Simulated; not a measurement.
# KCl: which structure is lowest, part 4 of 4

3 trial structures of KCl are relaxed, then compared.

DFT r2SCAN, scalar-relativistic, plane waves, PAW. Earlier steps stand in the parts before.

## 13. Relaxation repeated from the new cell (candidate C)

input.yaml reads:

```yaml
crystal:
  lattice:
    - [7.2842252315, 0.0, 0.0]
    - [-3.6421126158, 6.3083240974, 0.0]
    - [0.0, 0.0, 4.4361485221]
  atoms:
    - { symbol: K, position: [0.5, 0.0, 0.0] }
    - { symbol: K, position: [0.5, 0.5, 0.0] }
    - { symbol: K, position: [0.0, 0.5, 0.0] }
    - { symbol: Cl, position: [0.0, 0.0, 0.0] }
    - { symbol: Cl, position: [0.3333333333, 0.6666666667, 0.5] }
    - { symbol: Cl, position: [0.6666666667, 0.3333333333, 0.5] }
basis:
  ecutwfc: 500
kpoints:
  mp_grid: { grid: [6, 6, 6] }
hamiltonian:
  xc: r2scan
scf:
  occupations: { method: gaussian, width: 0.02 }
output:
  forces: true
  stress: true
  eigenvalues: true
  write_density: true
  write_potential: true
  elf: true
  volumetric_format: npy
relax:
  adjacent_minimum: "off"
  f_tol: 0.01
  max_steps: 80
  cell: { stress_tol: 0.05 }
```

Started as:

```console
$ dft run input.yaml --threads 1 --pin off --max-ram 3072MiB --backend cpu --events-out ev --progress --plain --runs-dir out
```

What it wrote:

```text
Warning: RAYON_NUM_THREADS=1 ignored (pool sized by the plan → 1); use --threads N
Engine: dft, aarch64-unknown-linux-gnu
Pseudopotentials: kind: paw
Pseudopotential: K, paw, valence charge 9, recommended cutoff 500 eV (meta_gga), K.paw
Pseudopotential: Cl, paw, valence charge 7, recommended cutoff 500 eV (meta_gga), Cl.paw
Functional definition: r2SCAN
  parameter k0 = 0.174
  parameter k1 = 0.065
  parameter a1 = 4.9479
  exchange = r2scan_x(k0 = k0, k1 = k1, a1 = a1)
  correlation = r2scan_c
Crystal: 6 atoms, lattice volume = 203.847 Å³
Basis set: ecut = 500 eV, 5171 PW (Γ), exchange–correlation on 216×216×144 points (64 copies of the dense FFT grid, shifted against one another)
Bands: 30, of which v1, the nominal top of the filled ones, is band 24 counted from 1 (23 counted from 0)
Symmetry: 24 space group operations
Space group: P6/mmm (ITA 191), of the structure as read, at distance tolerance 5.9e-5 Å
k-points: 28 of 216
Non-local potential: K, projectors of the file, l = 0: 3, l = 1: 2, l = 2: 2
Non-local potential: Cl, projectors of the file, l = 0: 2, l = 1: 2, l = 2: 2
PAW form: soft (Blöchl's): semilocal exchange-correlation on the pseudo side does not see the compensation charge
PAW frozen core: K, regenerated for the run's functional (the file was generated under x = pbe(κ = 0.804, μ = 0.2195149727645171), c = pbe(β = 0.06672455060314922))
PAW frozen core: Cl, regenerated for the run's functional (the file was generated under x = pbe(κ = 0.804, μ = 0.2195149727645171), c = pbe(β = 0.06672455060314922))
PAW one-centre angular grid: K, 302 points (default); XC on 160 Gauss nodes
PAW one-centre angular grid: Cl, 302 points (default); XC on 160 Gauss nodes
Initial density: superposition of atomic densities (neutral atoms: chi_scale 0, normalization atom), corrected by the library's trained network
Initial wavefunctions: pseudopotential atomic-orbital guess
Functional: x = r2scan, c = r2scan; τ floored in thin density (d = 2e-4 eV/Å³)
SCF iter   1: F=—  HF=-7890.080655 eV  |F-HF|=—  |Δ(HF+E_count)|=         —  Δρ=3.74e-3  dr2=2.22e-2  dr2_τ=5.65e-3  ethr=1.77e-3  ⟨swp⟩=8.6  Hψ=4331  notcnv=0
preconditioner: auto → Resta (q_TF=auto, 2.144 Å⁻¹)  ε∞=2.3  [insulator: Δε(μ)=4.068 eV  Ē_g=15.027 eV  σ=0.020 eV  W_gap=1.00  n_scr=32 (ndim 8)  ℏωp=16.9 eV  f_vac=0.147  D(μ)=0.00/eV (n_scr^D=0)  ε∞_Penn≈2.3]
SCF iter   2: F=—  HF=-7890.136437 eV  |F-HF|=—  |Δ(HF+E_count)|=   5.58e-2  Δρ=1.83e-3  dr2=4.82e-3  dr2_τ=2.14e-4  ethr=4.62e-5  ⟨swp⟩=3.4  Hψ=1939  notcnv=0  defer=39
SCF iter   3: F=—  HF=-7890.136063 eV  |F-HF|=—  |Δ(HF+E_count)|=   3.74e-4  Δρ=3.83e-4  dr2=3.85e-4  dr2_τ=2.01e-5  ethr=1.00e-5  ⟨swp⟩=3.2  Hψ=1575  notcnv=0  defer=39
SCF iter   4: F=—  HF=-7890.136135 eV  |F-HF|=—  |Δ(HF+E_count)|=   7.18e-5  Δρ=6.32e-5  dr2=1.53e-5  dr2_τ=2.77e-6  ethr=8.02e-7  ⟨swp⟩=2.0  Hψ=1197  notcnv=0  defer=39
SCF iter   5: F=—  HF=-7890.136312 eV  |F-HF|=—  |Δ(HF+E_count)|=   1.77e-4  Δρ=2.07e-5  dr2=1.13e-6  dr2_τ=1.08e-7  ethr=3.18e-8  ⟨swp⟩=3.0  Hψ=1482  notcnv=0  defer=39
SCF iter   6: F=-7890.136313 eV  HF=-7890.136313 eV  |F-HF|=1.48e-9  |Δ(HF+E_count)|=   1.08e-6  Δρ=4.55e-6  dr2=3.72e-8  dr2_τ=7.08e-9  ethr=2.08e-10  ⟨swp⟩=15.2  Hψ=6517  notcnv=0
SCF 1 converged in 6 iterations: F = -7890.136313 eV  dr2 = 3.72e-8
relax step   1: F+E_penalty+E_count = -7890.13631284 eV  Δ(F+E_penalty+E_count) = +0.000e0 eV  max|allowed force component| = 2.891e-18 eV/Å  Δτ_max = 0.0000 Å  P = +0.013 GPa  Ω = 203.847 Å³  (6 SCF iters, dr2 threshold 1.00e-7 eV, accepted)
Initial density: handed on by an earlier stage of this run
Initial wavefunctions: pseudopotential atomic-orbital guess (no wavefunctions were taken with the density)
iter 1 solved again at ethr=9.31e-8 eV; its pass at ethr=3.10e-3 eV (dr2=4.47e-5 eV) is discarded
SCF iter   1: F=—  HF=-7890.136146 eV  |F-HF|=—  |Δ(HF+E_count)|=         —  Δρ=4.62e-6  dr2=3.70e-8  dr2_τ=7.12e-9  ethr=9.31e-8  ⟨swp⟩=3.3  Hψ=6787  notcnv=0
preconditioner: auto → Resta (q_TF=auto, 2.144 Å⁻¹)  ε∞=2.3  [insulator: Δε(μ)=4.184 eV  Ē_g=14.965 eV  σ=0.020 eV  W_gap=1.00  n_scr=32 (ndim 8)  ℏωp=16.9 eV  f_vac=0.155  D(μ)=0.00/eV (n_scr^D=0)  ε∞_Penn≈2.3]
SCF iter   2: F=—  HF=-7890.136313 eV  |F-HF|=—  |Δ(HF+E_count)|=   1.67e-4  Δρ=1.80e-6  dr2=6.44e-9  dr2_τ=5.88e-10  ethr=7.71e-11  ⟨swp⟩=2.5  Hψ=1540  notcnv=0
SCF iter   3: F=—  HF=-7890.136313 eV  |F-HF|=—  |Δ(HF+E_count)|=   6.03e-9  Δρ=6.24e-7  dr2=8.06e-10  dr2_τ=1.01e-10  ethr=1.34e-11  ⟨swp⟩=2.0  Hψ=1125  notcnv=0
SCF iter   4: F=—  HF=-7890.136313 eV  |F-HF|=—  |Δ(HF+E_count)|=   1.18e-9  Δρ=1.32e-7  dr2=7.46e-11  dr2_τ=1.33e-11  ethr=1.68e-12  ⟨swp⟩=2.0  Hψ=1125  notcnv=0
SCF iter   5: F=-7890.136313 eV  HF=-7890.136313 eV  |F-HF|=6.37e-12  |Δ(HF+E_count)|=  5.28e-11  Δρ=3.62e-8  dr2=2.74e-12  dr2_τ=1.47e-13  ethr=1.00e-12  ⟨swp⟩=7.3  Hψ=3835  notcnv=0
SCF 2 converged in 5 iterations: F = -7890.136313 eV  dr2 = 2.74e-12
relax step   2: F+E_penalty+E_count = -7890.13631285 eV  Δ(F+E_penalty+E_count) = -1.078e-8 eV  max|allowed force component| = 3.469e-18 eV/Å  Δτ_max = 0.0000 Å  P = +0.013 GPa  Ω = 203.847 Å³  stress off target by 1.76e-2 GPa  SCF on the basis re-selected at this cell (its energy is not comparable with the rows above)  (5 SCF iters)
basis re-selected at this cell: Δ(F+E_penalty+E_count) = -1.078e-8 eV, ΔP = +0.000 GPa vs the last step (what re-selecting the basis moved, of the pressure what is left beyond the Pulay correction that the steps carried, after the strain that the cell walked since its last selection, with what the two solves' SCF thresholds leave and, on support functions, any second-order correction that the steps lacked; it is no measure of the basis error at this ecutwfc). This SCF's stress stands 1.76e-2 GPa from its target on what of the cell is left free (relax.cell.stress_tol is 5.00e-2 GPa) and its largest allowed force component is 3.47e-18 eV/Å (relax.f_tol is 1.00e-2 eV/Å): within both
SCF converged after 5 iterations
Free energy (F): -7890.136313 eV
Harris-Foulkes:  -7890.136313 eV  (|F-HF|=6.37e-12)
Internal energy: -7890.136313 eV  (E = F + TS)
E sigma→0 (E₀):  -7890.136313 eV
Fermi energy:    3.325383 eV
--- Per-component energies (eV) ---
  E_band       = -471.654683
  E_kinetic    = 1246.266746
  E_local      = -2829.486779  (includes V_loc(G=0)·N_el)
  E_nonlocal   = 122.393005
  E_hartree    = 980.765329
  E_xc         = -716.108960
  E_vxc        = -966.625332  (∫ρ·V_xc dr)
  E_paw        = -4363.309932  (= ΣΔE_a)
  E_vpaw       = -61.452273  (= ΣTr[D̂ρ^β])
  E_aug_tail   = 0.000101  (compensation charges beyond the density's cutoff)
  E_vtau       = 55.719202  (kinetic-family band-sum trace: ∫τ·v_τ [+ j·A + Jᵃ·Aᵃ] dr)
  E_ewald      = -2329.658046
  E_core_change = -0.997776  (= ΣΔE_core)
  E_smearing   = -0.000000  (= −TS)
  E_closure    = 0.000000  (closes the sum)
  Σ components = -7890.136313   (vs F -7890.136313, Δ=0.00e0)
--- Forces (eV/Å), atoms counted from 1 ---
  atom   1  K      0.00000000    -0.00000000     0.00000000
  atom   2  K      0.00000000    -0.00000000     0.00000000
  atom   3  K     -0.00000000    -0.00000000     0.00000000
  atom   4  Cl    -0.00000000    -0.00000000     0.00000000
  atom   5  Cl     0.00000000     0.00000000     0.00000000
  atom   6  Cl    -0.00000000    -0.00000000    -0.00000000
  max |Σ_I F_I| component: 5.78e-19 eV/Å
--- Stress (GPa, compression-positive) ---
        0.017639      -0.000000       0.000000
       -0.000000       0.017639      -0.000000
        0.000000      -0.000000       0.004586
  P = ⅓ Tr σ = 0.0133 GPa (0.133 kbar)
--- Band table (eV; the first three rows and the last of 28) ---
  k-point 0: bands = ["-29.0828", "-29.0315", "-29.0315", "-13.6662", "-13.3180", "-11.9240", "-11.9240", "-11.7659", "-11.6608", "-11.6608", "-11.6580", "-11.6580", "-11.6534", "-11.6321", "-11.4748", "-1.3698", "-1.3429", "-1.3429", "-0.9455", "-0.7356", "-0.7356", "0.5547", "0.5547", "1.2332", "5.4176", "6.3713", "7.8694", "7.8694", "9.0130", "9.0130"]
  k-point 1: bands = ["-29.0816", "-29.0307", "-29.0307", "-13.5843", "-13.4163", "-11.9199", "-11.9199", "-11.7558", "-11.6834", "-11.6834", "-11.6557", "-11.6557", "-11.6524", "-11.6369", "-11.4667", "-1.3072", "-1.2532", "-1.2532", "-1.1949", "-0.7812", "-0.7812", "0.5648", "0.5648", "1.0892", "5.8280", "6.7787", "7.8006", "7.8006", "8.6315", "8.6315"]
  k-point 2: bands = ["-29.0791", "-29.0291", "-29.0291", "-13.5805", "-13.3800", "-12.0420", "-11.9116", "-11.9116", "-11.7279", "-11.7279", "-11.6510", "-11.6510", "-11.6504", "-11.4517", "-11.4078", "-1.6380", "-1.1842", "-1.0686", "-1.0686", "-0.8723", "-0.8723", "0.5888", "0.5888", "0.8287", "6.7031", "7.5637", "7.5637", "7.7403", "8.0863", "8.0863"]
  k-point 27: bands = ["-29.0532", "-29.0532", "-29.0284", "-13.4693", "-13.4693", "-11.9967", "-11.9967", "-11.9119", "-11.7502", "-11.7292", "-11.7264", "-11.7264", "-11.5023", "-11.5023", "-11.3492", "-1.4794", "-1.4794", "-1.0971", "-0.9486", "-0.9486", "-0.8093", "0.5201", "0.5201", "0.7411", "8.1202", "8.2051", "8.4695", "8.5066", "8.5066", "8.5941"]
--- Relaxed structure (1 steps of the walk, 1 accepted, 1 SCFs on fresh bases) ---
  F+E_penalty+E_count = -7890.13631285 eV   max|allowed force component| = 3.469e-18 eV/Å   (the final SCF, on the basis selected at the relaxed cell)
  cell:  # Å, volume = 203.8466 Å³
    - [7.284225231519293, 2.8867413109604813e-11, 0.0]
    - [-3.6421126157846464, 6.308324097368858, 0.0]
    - [0.0, 0.0, 4.4361485221]
  atoms:
    - { symbol: K, position: [0.5, 4.0389678347315804e-28, 0.0] }
    - { symbol: K, position: [0.5, 0.5000000000000002, 0.0] }
    - { symbol: K, position: [0.0, 0.5000000000000001, 0.0] }
    - { symbol: Cl, position: [0.0, 0.0, 0.0] }
    - { symbol: Cl, position: [0.33333333333333337, 0.666666666666667, 0.5000000000000001] }
    - { symbol: Cl, position: [0.6666666666666669, 0.3333333333333334, 0.5000000000000001] }
```

It took 51 s on 1 thread of Arm Neoverse V1, shared host; peak memory 0.94 GiB.

Step by step:

```
step  energy from step 1 (eV/cell)  largest force component (eV/Å)  pressure (GPa)  volume (Å³)
   1                        0.0000                          0.0000            0.01       203.85
   2                        0.0000                          0.0000            0.01       203.85
```

Step 1 is the start. Step 2 repeats the geometry before it on a plane-wave basis chosen anew for that cell, so its energy need not be comparable with the rows above.

|  | before | after | change |
| --- | --- | --- | --- |
| a (Å) | 7.284 | 7.284 | 0.0 % |
| b (Å) | 7.284 | 7.284 | 0.0 % |
| c (Å) | 4.436 | 4.436 | 0.0 % |
| volume (Å³/atom) | 33.97 | 33.97 | 0.0 % |
| shortest distance (Å) | 3.056 | 3.056 | 0.0 % |
| space group (0.01 Å) | P6/mmm | P6/mmm | same |

Forces and stress were held to the start's 24 operations: a distortion of lower symmetry was not tested.

Density in a lattice plane of the grid's cell (edges 7.28 and 7.28 Å, at 0.000 of the third edge), which holds K and Cl.

Values in e/Å³, 12 rows by 12 columns:
```
 1.66  0.47  0.07  0.03  0.35  2.37  2.40  0.37  0.03  0.07  0.47  1.66
 0.26  0.07  0.02  0.02  0.14  0.34  0.15  0.02  0.02  0.07  0.26  0.47
 0.04  0.03  0.02  0.02  0.03  0.03  0.02  0.02  0.03  0.04  0.07  0.07
 0.16  0.35  0.14  0.03  0.02  0.03  0.16  0.35  0.14  0.03  0.02  0.03
 2.42  2.37  0.34  0.03  0.03  0.39  2.39  2.34  0.35  0.02  0.02  0.37
 4.07  2.40  0.15  0.02  0.16  2.39  4.11  2.39  0.16  0.02  0.15  2.40
 2.42  0.37  0.02  0.02  0.35  2.34  2.39  0.39  0.03  0.03  0.34  2.37
 0.16  0.03  0.02  0.03  0.14  0.35  0.16  0.03  0.02  0.03  0.14  0.35
 0.04  0.07  0.07  0.04  0.03  0.02  0.02  0.03  0.03  0.02  0.02  0.03
 0.26  0.47  0.26  0.07  0.02  0.02  0.15  0.34  0.14  0.02  0.02  0.07
 1.66  1.66  0.47  0.07  0.03  0.37  2.40  2.37  0.35  0.03  0.07  0.47
-0.34  1.66  0.26  0.04  0.16  2.42  4.07  2.42  0.16  0.04  0.26  1.66
```
Columns run along the first of these edges and rows up along the second, over one cell in 12 and 12 even steps from the bottom left corner. Atoms in the plane (fractional): K at (0.50, 1.00), K at (0.50, 0.50), K at (1.00, 0.50), Cl at (0.00, 0.00).

ELF in the same plane.

Ten even steps from '0' (0.00) to '9' (0.88):
```
799972017998899600379996
999740027999995101589999
986300025888630002589999
641000001222000001368888
000000000000000000035653
013310000000023310001100
789851000002689851000003
999971000058999972000169
889961000599889971001699
689940004998689940004998
899610017998899500016998
996100027999985000017999
730000015898620000015898
000110001332000000001331
035653000000000000000000
688886310000022210000014
999998520003688852000368
999998510159999972004799
769997300699889971027999
159986004998689940068995
```
Columns run along the first of these edges and rows up along the second, over one cell in 24 and 20 even steps from the bottom left corner. Atoms in the plane (fractional): K at (0.50, 1.00), K at (0.50, 0.50), K at (1.00, 0.50), Cl at (0.00, 0.00).

Both are smooth fields of the valence electrons: close to the nuclei they are not physical.

Maxima of ELF outside the ion cores: 0.89 in the shell around Cl, 0.8 Å from Cl.

## 14. Results

What follows sums up all 4 parts.

Formation energies count from the elements, computed with the same settings in runs not shown here.

| candidate | start | space group at the end | atoms | volume (Å³/atom) | energy above the lowest (meV/atom) | gap on the mesh (eV) | formation energy (eV/atom) |
| --- | --- | --- | --- | --- | --- | --- | --- |
| B | structure listed in a database for this formula (Fm-3m, No. 225) | Fm-3m | 2 | 31.09 | 0.0 | 5.83 | -2.238 |
| A | structure listed in a database for this formula (Pm-3m, No. 221) | Pm-3m | 2 | 26.82 | 49.3 | 5.80 | -2.189 |
| C | CoSn type (P6/mmm, No. 191) | P6/mmm | 6 | 33.97 | 213.8 | 4.18 | -2.024 |

In words: The lowest is B, in Fm-3m; A follows 49 meV/atom higher. The ranking holds among these candidates alone. With -2.24 eV/atom the lowest lies under the elements, which doesn't yet make it stable against other compounds of them.

These are semilocal Kohn-Sham gaps, which aren't the measured quantity. Such gaps usually fall short of the measured ones.
